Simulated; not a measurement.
**The copper atom (doublet): from Hartree-Fock to the top rungs, def2-TZVP**

How much of the correlation energy of the copper atom (doublet) does each wave-function method recover here?

Method: def2-TZVP, core rule «outside noble gas», up to 9 orbitals frozen; program: unnamed code, Gaussian basis.

To be run: UHF; CCSD(T) on ROHF; CCSD(T) on UHF; CISD; CCSDT(Q) on ROHF; CCSDT(Q) on UHF; CASSCF and MRCISD+Q, 11 electrons in 6 orbitals; CASSCF and MRCISD+Q(relaxed), 11 electrons in 6 orbitals; CASSCF and NEVPT4(SD), 11 electrons in 6 orbitals; CASSCF and NEVPT2, 11 electrons in 6 orbitals.

## 1. The atom

A free atom, in its lowest state of this spin that the program finds.

1 atom, charge 0, spin multiplicity 2.

In the tables R marks a restricted open-shell determinant and U an unrestricted one; 'valence' is the active space of 11 electrons in 6 orbitals; energies count from the table's Hartree-Fock row.

## 2. UHF

Input file in.yaml:

```yaml
crystal:
  periodic: [false, false, false]
  atoms:
    - {symbol: Cu, position_ang: [0.000000, 0.000000, 0.000000]}
basis:
  gaussian: {orbitals: def2-TZVP}
magnetization: {spin_polarized: true, initial_magnetization: 1}
hamiltonian: {xc: hf}
output: {orbitals: {seedname: orbitals}}
```

Command:

```console
$ dft run in.yaml --threads 1 --pin off --events-out ev --progress --plain --max-ram 2393MiB
```

The program printed:

```text
Functional definition: HF
  name "HF"
  cite "Fock, Z. Phys. 61, 126 (1930) doi:10.1007/BF01340294"
  parent pbe
  exchange = exact_x
  correlation = 0
310 factors; integrals over basis functions are off by at most 1.3e-4 eV
mean field evaluation 1: about -44593.7891 eV, gradient 4.6e1 eV
mean field evaluation 2: about -44593.7911 eV, gradient 4.6e1 eV
mean field evaluation 4: about -44597.3175 eV, gradient 2.3e0 eV
mean field evaluation 8: about -44597.3683 eV, gradient 4.1e-1 eV
mean field evaluation 16: about -44591.0858 eV, gradient 5.2e1 eV
mean field evaluation 32: about -44597.0704 eV, gradient 1.3e-2 eV
mean field evaluation 64: about -44591.6138 eV, gradient 4.7e0 eV
mean field evaluation 96: about -44590.9891 eV, gradient 1.1e0 eV
mean field evaluation 128: about -44597.0421 eV, gradient 4.5e0 eV
mean field evaluation 160: about -44597.3689 eV, gradient 5.4e-2 eV
mean field -44597.36898078 eV, -1638.9230808612 hartree, gradient 5.9e-5 eV, S^2 0.751931; 3 other end points of the search recorded, 0 dependent functions left out
reference -44597.36898078 eV, -1638.9230808612 hartree; 15, 14 occupied and 30, 31 virtual orbitals, 310 factors
Total energy: -44597.36898078 eV, -1638.9230808612 hartree
```

Wall time 1.4 s (1 thread of Arm Neoverse V1, shared host).

From the report: ⟨S²⟩ of the determinant 0.752 (pure doublet: 0.75).

## 3. CCSD(T) on ROHF

Input file in.yaml:

```yaml
crystal:
  periodic: [false, false, false]
  atoms:
    - {symbol: Cu, position_ang: [0.000000, 0.000000, 0.000000]}
basis:
  gaussian: {orbitals: def2-TZVP}
magnetization: {spin_polarized: false, initial_magnetization: 1}
correlation: {method: ccsd_t, electrons: outside_noble_gas}
```

The command is unchanged.

The program printed (excerpt; [...] marks lines left out):

```text
Functional definition: HF
  name "HF"
  cite "Fock, Z. Phys. 61, 126 (1930) doi:10.1007/BF01340294"
  parent pbe
[...]
310 factors; integrals over basis functions are off by at most 1.3e-4 eV
[...]
mean field -44597.35525125 eV, -1638.9225763105 hartree, gradient 3.9e-7 eV, S^2 0.750000; 6 other end points of the search recorded, 0 dependent functions left out
[...]
determinant -44597.35525125 eV, -1638.9225763105 hartree, with singles and doubles -44606.87415291 eV, -1639.2723894941 hartree
determinant -44597.00101012 eV, -1638.9095581890 hartree, with singles and doubles -44605.36183463 eV, -1639.2168128225 hartree
determinant -44597.00030559 eV, -1638.9095322978 hartree, with singles and doubles -44605.36098395 eV, -1639.2167815607 hartree
determinant -44596.15900340 eV, -1638.8786150127 hartree, with singles and doubles -44606.79710848 eV, -1639.2695581636 hartree
determinant -44597.35525125 eV, -1638.9225763105 hartree, with singles and doubles -44606.87495354 eV, -1639.2724189169 hartree
determinant -44596.15900340 eV, -1638.8786150127 hartree, with singles and doubles -44607.02298251 eV, -1639.2778588813 hartree
9 core orbitals not correlated: weight in the atoms' cores, before any rotation towards them, 1.000 or more for the frozen orbitals, at most 0.000 for the correlated occupied ones
reference -44597.35525125 eV, -1638.9225763105 hartree; 6, 5 occupied and 30, 31 virtual orbitals, 310 factors
second order -10.93634851 eV of doubles, -0.00567557 eV of singles
cycle   1  -9.51970701 eV  change   -4.7e-6 eV  update   2.0e-6
perturbative correction -0.31669046 eV, -0.0116381597 hartree
Total energy: -44607.19164873 eV, -1639.2840572503 hartree
```

Run time: 3.6 s. Hardware: 1 thread of Arm Neoverse V1, shared host.

From the report: correlation -9.8364 eV; T1 0.023; largest double amplitude 0.03.

## 4. CCSD(T) on UHF

Input file in.yaml:

```yaml
crystal:
  periodic: [false, false, false]
  atoms:
    - {symbol: Cu, position_ang: [0.000000, 0.000000, 0.000000]}
basis:
  gaussian: {orbitals: def2-TZVP}
magnetization: {spin_polarized: true, initial_magnetization: 1}
correlation: {method: ccsd_t, electrons: outside_noble_gas}
```

Same command.

The program printed (excerpt; [...] marks lines left out):

```text
Functional definition: HF
  name "HF"
  cite "Fock, Z. Phys. 61, 126 (1930) doi:10.1007/BF01340294"
  parent pbe
[...]
310 factors; integrals over basis functions are off by at most 1.3e-4 eV
[...]
mean field -44597.36898078 eV, -1638.9230808612 hartree, gradient 3.0e-6 eV, S^2 0.751931; 15 other end points of the search recorded, 0 dependent functions left out
determinant -44597.36898078 eV, -1638.9230808612 hartree, with singles and doubles -44606.87502072 eV, -1639.2724213856 hartree
determinant -44597.07044062 eV, -1638.9121097128 hartree, with singles and doubles -44605.41397901 eV, -1639.2187290931 hartree
determinant -44597.07040175 eV, -1638.9121082841 hartree, with singles and doubles -44605.41388486 eV, -1639.2187256331 hartree
determinant -44597.07016665 eV, -1638.9120996445 hartree, with singles and doubles -44605.41332597 eV, -1639.2187050944 hartree
[...]
determinant -44591.47299395 eV, -1638.7064073417 hartree, with singles and doubles -44600.57611023 eV, -1639.0409406947 hartree
determinant -44591.30964139 eV, -1638.7004042457 hartree, with singles and doubles -44600.50524198 eV, -1639.0383363344 hartree
determinant -44597.36898078 eV, -1638.9230808612 hartree, with singles and doubles -44606.87610124 eV, -1639.2724610940 hartree
determinant -44596.37792992 eV, -1638.8866604138 hartree, with singles and doubles -44606.93489794 eV, -1639.2746218330 hartree
9 core orbitals not correlated: weight in the atoms' cores, before any rotation towards them, 1.000 or more for the frozen orbitals, at most 0.000 for the correlated occupied ones
reference -44597.36898078 eV, -1638.9230808612 hartree; 6, 5 occupied and 30, 31 virtual orbitals, 310 factors
second order -10.93450492 eV of doubles, -0.00000000 eV of singles
cycle   1  -9.50712130 eV  change   -8.4e-7 eV  update   1.0e-6
perturbative correction -0.31766947 eV, -0.0116741376 hartree
Total energy: -44607.19377155 eV, -1639.2841352625 hartree
```

Wall time 6.5 s (1 thread of Arm Neoverse V1, shared host).

From the report: ⟨S²⟩ of the determinant 0.752 (pure doublet: 0.75); correlation -9.8248 eV; T1 0.022; largest double amplitude 0.03.

## 5. CISD

Input file in.yaml:

```yaml
crystal:
  periodic: [false, false, false]
  atoms:
    - {symbol: Cu, position_ang: [0.000000, 0.000000, 0.000000]}
basis:
  gaussian: {orbitals: def2-TZVP}
magnetization: {spin_polarized: false, initial_magnetization: 1}
correlation: {active_space: {ras: {orbitals: [5, 1, 30], electrons: 11, max_holes: 2, max_particles: 2}, fixed_orbitals: true}}
```

Launched as before.

The program printed:

```text
Functional definition: HF
  name "HF"
  cite "Fock, Z. Phys. 61, 126 (1930) doi:10.1007/BF01340294"
  parent pbe
  exchange = exact_x
  correlation = 0
310 factors; integrals over basis functions are off by at most 1.3e-4 eV
mean field evaluation 1: about -44593.8458 eV, gradient 6.6e1 eV
mean field evaluation 2: about -44593.8458 eV, gradient 6.6e1 eV
mean field evaluation 4: about -44597.3345 eV, gradient 2.8e0 eV
mean field evaluation 8: about -44597.3553 eV, gradient 2.4e-4 eV
mean field evaluation 16: about -44596.8495 eV, gradient 5.9e0 eV
mean field evaluation 32: about -44597.0004 eV, gradient 6.0e-1 eV
mean field evaluation 64: about -44597.3249 eV, gradient 3.1e-1 eV
mean field -44597.35525125 eV, -1638.9225763105 hartree, gradient 3.9e-7 eV, S^2 0.750000; 4 other end points of the search recorded, 0 dependent functions left out
reference -44597.35525125 eV, -1638.9225763105 hartree; 15, 14 occupied and 30, 31 virtual orbitals, 310 factors
state -44606.36422830 eV, -1639.2536501105 hartree
Total energy: -44606.36422830 eV, -1639.2536501105 hartree
```

Run time: 2.5 s. Hardware: 1 thread of Arm Neoverse V1, shared host.

From the report: 7,483 determinants.

## 6. CCSDT(Q) on ROHF

Input file in.yaml:

```yaml
crystal:
  periodic: [false, false, false]
  atoms:
    - {symbol: Cu, position_ang: [0.000000, 0.000000, 0.000000]}
basis:
  gaussian: {orbitals: def2-TZVP}
magnetization: {spin_polarized: false, initial_magnetization: 1}
correlation: {method: ccsdt_q, electrons: outside_noble_gas}
```

Same command.

The program printed (excerpt; [...] marks lines left out):

```text
Functional definition: HF
  name "HF"
  cite "Fock, Z. Phys. 61, 126 (1930) doi:10.1007/BF01340294"
  parent pbe
[...]
440 factors; integrals over basis functions are off by at most 4.4e-8 eV
[...]
mean field -44597.35524954 eV, -1638.9225762476 hartree, gradient 1.8e-6 eV, S^2 0.750000; 6 other end points of the search recorded, 0 dependent functions left out
[...]
determinant -44597.35524954 eV, -1638.9225762476 hartree, with singles and doubles -44606.87415433 eV, -1639.2723895463 hartree
determinant -44597.00100963 eV, -1638.9095581710 hartree, with singles and doubles -44605.36185353 eV, -1639.2168135170 hartree
determinant -44597.00030509 eV, -1638.9095322797 hartree, with singles and doubles -44605.36100306 eV, -1639.2167822628 hartree
determinant -44596.15900259 eV, -1638.8786149829 hartree, with singles and doubles -44606.79708439 eV, -1639.2695572784 hartree
determinant -44597.35524954 eV, -1638.9225762476 hartree, with singles and doubles -44606.87495469 eV, -1639.2724189592 hartree
determinant -44596.15900259 eV, -1638.8786149829 hartree, with singles and doubles -44607.02298388 eV, -1639.2778589315 hartree
9 core orbitals not correlated: weight in the atoms' cores, before any rotation towards them, 1.000 or more for the frozen orbitals, at most 0.000 for the correlated occupied ones
reference -44597.35524954 eV, -1638.9225762476 hartree; 6, 5 occupied and 30, 31 virtual orbitals, 440 factors
second order -10.93635560 eV of doubles, -0.00567561 eV of singles
cycle   1  -8.82810180 eV  change     2.1e0 eV  update   1.6e-1
[...]
cycle  17  -9.82286027 eV  change    1.1e-6 eV  update   5.8e-7
perturbative correction 0.02120868 eV, 0.0007794046 hartree
Total energy: -44607.15690114 eV, -1639.2827802998 hartree
```

Run time: 20 s. Hardware: 1 thread of Arm Neoverse V1, shared host; peak memory 0.3 GiB.

From the report: correlation -9.8017 eV; T1 0.022; largest double amplitude 0.04.

## 7. CCSDT(Q) on UHF

Input file in.yaml:

```yaml
crystal:
  periodic: [false, false, false]
  atoms:
    - {symbol: Cu, position_ang: [0.000000, 0.000000, 0.000000]}
basis:
  gaussian: {orbitals: def2-TZVP}
magnetization: {spin_polarized: true, initial_magnetization: 1}
correlation: {method: ccsdt_q, electrons: outside_noble_gas}
```

The command is unchanged.

The program printed (excerpt; [...] marks lines left out):

```text
Functional definition: HF
  name "HF"
  cite "Fock, Z. Phys. 61, 126 (1930) doi:10.1007/BF01340294"
  parent pbe
[...]
440 factors; integrals over basis functions are off by at most 4.4e-8 eV
[...]
mean field -44597.36897918 eV, -1638.9230808025 hartree, gradient 1.9e-6 eV, S^2 0.751931; 16 other end points of the search recorded, 0 dependent functions left out
determinant -44597.36897918 eV, -1638.9230808025 hartree, with singles and doubles -44606.87502177 eV, -1639.2724214243 hartree
determinant -44597.07044019 eV, -1638.9121096968 hartree, with singles and doubles -44605.41399791 eV, -1639.2187297877 hartree
determinant -44597.07040132 eV, -1638.9121082684 hartree, with singles and doubles -44605.41390434 eV, -1639.2187263491 hartree
determinant -44597.07026830 eV, -1638.9121033801 hartree, with singles and doubles -44605.41358956 eV, -1639.2187147810 hartree
[...]
determinant -44591.30965265 eV, -1638.7004046595 hartree, with singles and doubles -44600.50529304 eV, -1639.0383382110 hartree
determinant -44597.36897918 eV, -1638.9230808025 hartree, with singles and doubles -44606.87610244 eV, -1639.2724611382 hartree
determinant -44596.37792911 eV, -1638.8866603843 hartree, with singles and doubles -44606.93490186 eV, -1639.2746219771 hartree
9 core orbitals not correlated: weight in the atoms' cores, before any rotation towards them, 1.000 or more for the frozen orbitals, at most 0.000 for the correlated occupied ones
reference -44597.36897918 eV, -1638.9230808025 hartree; 6, 5 occupied and 30, 31 virtual orbitals, 440 factors
second order -10.93451201 eV of doubles, -0.00000000 eV of singles
cycle   1  -8.81603485 eV  change     2.1e0 eV  update   1.6e-1
[...]
cycle  18  -9.81092398 eV  change    2.1e-8 eV  update   2.9e-7
perturbative correction 0.00399296 eV, 0.0001467385 hartree
Total energy: -44607.17591020 eV, -1639.2834788701 hartree
```

Wall time 22 s (1 thread of Arm Neoverse V1, shared host); peak memory 0.25 GiB.

From the report: ⟨S²⟩ of the determinant 0.752 (pure doublet: 0.75); correlation -9.8069 eV; T1 0.022; largest double amplitude 0.04.

[end of part 1 of 2]
